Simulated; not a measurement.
**C₂H₈Al₂: reading failed and doubtful runs**

Aim: try 3 inputs for C₂H₈Al₂ as typed, read how each ends, and find what has to change.

Method: the settings change from run to run; program: unnamed code, Gaussian basis.

## 1. The geometry

The geometry comes from an earlier relaxation with PBE0-D4 in a triple-zeta def2 set; it is a stationary point, not always the lowest conformer.

SMILES `C[CH2][AlH][AlH2]`, 12 atoms, charge 0, spin multiplicity 1.

Atoms are counted from 1 here; the program's logs count them from 0.

Bond lengths: C1–C2 1.527 Å, C1–H5 1.094 Å, C1–H6 1.094 Å, C1–H7 1.094 Å, C2–Al3 1.969 Å, C2–H8 1.099 Å, C2–H9 1.099 Å, Al3–Al4 2.597 Å, Al3–H10 1.601 Å, Al4–H11 1.598 Å, Al4–H12 1.598 Å. Angles: C2–C1–H5 111.6°, C2–C1–H6 112.5°, C2–C1–H7 111.6°, H5–C1–H6 106.9°, H5–C1–H7 106.8°, H6–C1–H7 106.9°, C1–C2–Al3 116.7°, C1–C2–H8 110.5°, C1–C2–H9 110.5°, Al3–C2–H8 107.1°, Al3–C2–H9 107.1°, H8–C2–H9 104.2°, C2–Al3–Al4 121.9°, C2–Al3–H10 116.8°, Al4–Al3–H10 121.3°, Al3–Al4–H11 122.4°, Al3–Al4–H12 122.4°, H11–Al4–H12 115.2°.

As a file:

```mol
C2H8Al2
  3D, bonds by distance, orders not assigned

 12 11  0  0  0  0  0  0  0  0999 V2000
   -0.7535    1.5116   -0.0464 C   0  0
    0.2653    0.9785    0.9576 C   0  0
    0.9210   -0.8547    0.6650 Al  0  0
    0.0918   -2.3080   -1.3219 Al  0  0
   -0.3503    1.5219   -1.0637 H   0  0
   -1.0705    2.5340    0.1814 H   0  0
   -1.6575    0.8952   -0.0698 H   0  0
    1.1462    1.6342    0.9965 H   0  0
   -0.1438    1.0155    1.9768 H   0  0
    1.9939   -1.4128    1.7140 H   0  0
   -1.1799   -3.2686   -1.2088 H   0  0
    0.8144   -2.3018   -2.7469 H   0  0
  1  2  8  0
  2  3  8  0
  3  4  8  0
  1  5  8  0
  1  6  8  0
  1  7  8  0
  2  8  8  0
  2  9  8  0
  3 10  8  0
  4 11  8  0
  4 12  8  0
M  END
```

## 2. Attempt 1

in.yaml

```yaml
crystal:
  periodic: [false, false, false]
  atoms:
    - {symbol: C, position_ang: [-0.723393, 1.451110, -0.044527]}
    - {symbol: C, position_ang: [0.254732, 0.939335, 0.919314]}
    - {symbol: Al, position_ang: [0.884123, -0.820538, 0.638361]}
    - {symbol: Al, position_ang: [0.088156, -2.215642, -1.269003]}
    - {symbol: H, position_ang: [-0.336273, 1.461009, -1.021105]}
    - {symbol: H, position_ang: [-1.027712, 2.432684, 0.174182]}
    - {symbol: H, position_ang: [-1.591166, 0.859369, -0.067023]}
    - {symbol: H, position_ang: [1.100328, 1.568826, 0.956641]}
    - {symbol: H, position_ang: [-0.138088, 0.974893, 1.897725]}
    - {symbol: H, position_ang: [1.914137, -1.356284, 1.645423]}
    - {symbol: H, position_ang: [-1.132685, -3.137823, -1.160440]}
    - {symbol: H, position_ang: [0.781859, -2.209740, -2.637003]}
basis:
  gaussian: {orbitals: "6-31G*", fitting: {mean_field: def2-universal-jkfit}, nuclear_model: gaussian}
hamiltonian: {xc: {name: B2PLYP}, dispersion: d4}
output: {forces: true}
```

Run with:

```sh
dft run in.yaml --threads 2 --pin off --events-out ev --progress --plain --max-ram 4352MiB
```

The program printed:

```text
Error: invalid value for `hamiltonian.dispersion`: no damping is tabulated for this functional; type it, or the functional that lends it
```

It took 0.05 s on 2 threads of Arm Neoverse V1, shared host.

Diagnosis: Refused before any calculation. The dispersion term doesn't go with the functional. Its coordinates are also moved off the relaxed structure. Fix: leave the dispersion key out, or pick one that has parameters for this functional.

## 3. Attempt 2

in.yaml

```yaml
crystal:
  periodic: [true, true, true]
  atoms:
    - {symbol: C, position_ang: [-0.836576, 1.492094, -0.077247]}
    - {symbol: C, position_ang: [0.233081, 1.096735, 0.895355]}
    - {symbol: Al, position_ang: [1.066738, -0.844655, 0.651744]}
    - {symbol: Al, position_ang: [0.123456, -2.371944, -1.348639]}
    - {symbol: H, position_ang: [-0.423632, 1.495439, -0.991225]}
    - {symbol: H, position_ang: [-0.957544, 2.379451, 0.123616]}
    - {symbol: H, position_ang: [-1.812364, 1.017671, 0.022638]}
    - {symbol: H, position_ang: [1.091883, 1.598635, 0.917527]}
    - {symbol: H, position_ang: [-0.079629, 0.951271, 1.913991]}
    - {symbol: H, position_ang: [1.998027, -1.425289, 1.701398]}
    - {symbol: H, position_ang: [-1.064888, -3.115133, -1.260339]}
    - {symbol: H, position_ang: [0.855824, -2.376495, -2.821520]}
basis:
  gaussian: {orbitals: "6-31++G**"}
hamiltonian: {xc: {name: PBE0}}
correlation: {method: rpa, electrons: outside_noble_gas}
```

Launched as before.

The program printed:

```text
Error: YAML parse error: error: line 2 column 3: crystal: missing field `lattice` (a structure is typed as `lattice` and `atoms`, a molecule's as `atoms` in Å alone, or read from a run's directory, `checkpoint`)
 --> <input>:2:3
  |
1 | crystal:
2 |   periodic: [true, true, true]
  |   ^ crystal: missing field `lattice` (a structure is typed as `lattice` and `atoms`, a molecule's as `atoms` in Å alone, or read from a run's directory, `checkpoint`)
3 |   atoms:
4 |     - {symbol: C, position_ang: [-0.836576, 1.492094, -0.077247]}
  |
```

Run time: 0.05 s. Hardware: 2 threads of Arm Neoverse V1, shared host.

What is wrong: The program refused the input. The molecule is marked periodic without a cell. Its coordinates are also moved off the relaxed structure. Cure: set periodic to false, or give a lattice.

## 4. Attempt 3

in.yaml

```yaml
crystal:
  periodic: [false, false, false]
  atoms:
    - {symbol: C, position_ang: [-1.423975, 2.856459, -0.087649]}
    - {symbol: C, position_ang: [0.501431, 1.849049, 1.809637]}
    - {symbol: Al, position_ang: [1.740367, -1.615200, 1.256591]}
    - {symbol: Al, position_ang: [0.173532, -4.361416, -2.497989]}
    - {symbol: H, position_ang: [-0.661942, 2.875946, -2.010009]}
    - {symbol: H, position_ang: [-2.023016, 4.788654, 0.342871]}
    - {symbol: H, position_ang: [-3.132155, 1.691638, -0.131932]}
    - {symbol: H, position_ang: [2.165958, 3.088180, 1.883115]}
    - {symbol: H, position_ang: [-0.271821, 1.919044, 3.735606]}
    - {symbol: H, position_ang: [3.767912, -2.669798, 3.238959]}
    - {symbol: H, position_ang: [-2.229652, -6.176697, -2.284286]}
    - {symbol: H, position_ang: [1.539063, -4.349797, -5.190849]}
basis:
  gaussian: {orbitals: "6-31G*"}
magnetization: {spin_polarized: true, initial_magnetization: 2}
hamiltonian: {xc: {name: r2SCAN}, dispersion: d4}
```

Same command.

The program printed, cut to the lines that bear on the results:

```text
Functional definition: r2SCAN
  name "r2SCAN"
  cite "Furness, Kaplan, Ning, Perdew & Sun, J. Phys. Chem. Lett. 11, 8208 (2020) doi:10.1021/acs.jpclett.0c02405"
  cite "Furness, Kaplan, Ning, Perdew & Sun, J. Phys. Chem. Lett. 11, 9248 (2020) doi:10.1021/acs.jpclett.0c03077"
  parent r2scan
[...]
1102 factors; their error is unknown
[...]
mean field -15360.65506818 eV, -564.4936619295 hartree, gradient 7.6e-6 eV, S^2 4.393782; 12 other end points of the search recorded, 0 dependent functions left out
reference -15360.65509667 eV, -564.4936629766 hartree; 24, 22 occupied and 60, 62 virtual orbitals, 1102 factors
Total energy: -15360.72428427 eV, -564.4962055739 hartree
```

Run time: 57 s. Hardware: 2 threads of Arm Neoverse V1, shared host.

**Diagnosis.** The run converged, but a converged run isn't a right one. The coordinates are in bohr but typed as ångström. The shortest distance is 2.07 Å (C1–H5), against 1.09 Å in the relaxed molecule. It also asks for charge 0 and multiplicity 3, another species or state than the molecule above. Its energy is no property of the relaxed molecule. Fix: take the coordinates from the file in ångström, and set charge and spin to those of the species named.

## 5. Summary

```csv
attempt,level,ended,cause,time
1,B2PLYP/6-31G*,refused,the dispersion term doesn't go with the functional,0.05 s
2,RPA/6-31++G**,refused,the molecule is marked periodic without a cell,0.05 s
3,r2SCAN/6-31G*,converged,the coordinates are in bohr but typed as ångström,57 s
```

**Reading.** 2 refused, 1 converged. A refusal costs next to no computing time. The dangerous case is the input that converges on a wrong geometry, charge, spin, basis or grid: often only a look at the input shows it.
